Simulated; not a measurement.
# CuSn (Sorosite) under changes of volume

One of the cells (19.332 Å³/atom); the others are scaled copies at fixed shape and fractional positions:

```xyz
4
Lattice="4.1900 0.0000 0.0000 -2.0950 3.6286 0.0000 0.0000 0.0000 5.0860" Properties=species:S:1:pos:R:3 pbc="T T T"
Sn    2.0950    1.2095    3.8145
Sn    0.0000    2.4191    1.2715
Cu    0.0000    0.0000    2.5430
Cu    0.0000    0.0000    0.0000
```

- Program: an electronic-structure code
- Functional: r2SCAN
- Potentials or basis: built-in PAW
- Cutoff: 500 eV (not typed: the program's choice for these potentials)
- k mesh: 7 × 7 × 5
- Occupations: fermi-dirac, width 0.05 eV
- Spin: no spin polarisation

| volume (Å³/atom) | energy over the lowest point (meV/atom) | pressure (GPa) |
| --- | --- | --- |
| 18.172 | 2.83 | 2.2 |
| 18.559 | 0.00 | 0.2 |
| 18.945 | 1.63 | -1.5 |
| 19.332 | 7.26 | -3.1 |
| 19.719 | 16.49 | -4.5 |
| 20.105 | 28.89 | -5.7 |
| 20.492 | ? | ? |

**Question.** What does the run at 20.492 Å³/atom give?

**Answer.** Energy over the lowest point 44.03 meV/atom; pressure -6.7 GPa.

Worked out: A Birch-Murnaghan fit of order 3 (a polynomial in V^(-2/3)) to the other rows has its minimum at 18.60 Å³/atom with B0 = V·E''(V) = 88 GPa and B' = 4.3 at fixed shape and positions, which overstates the stiffness. It gives 44.21 meV/atom at 20.492 Å³/atom, against the run's 44.03, and -dE/dV = -6.9 GPa, against -6.7.

Energies are extrapolated to zero smearing.

Caveats: the PAW data sets come from PBE, with cores solved anew for the run's functional, which leaves a small shift of forces and pressure.

Time and hardware: 7 timed runs behind this (r2SCAN single point; inputs of 4 atoms) took 4.5 to 6.8 s of wall time each (median 5 s), on 2 threads of Intel Xeon Platinum 8375C (Ice Lake). Launch command: `dft run input.yaml --threads 2 --pin off --max-ram 5632MiB --backend cpu --events-out ev --progress --plain --runs-dir out`. The hosts were shared, and the program was a development build.
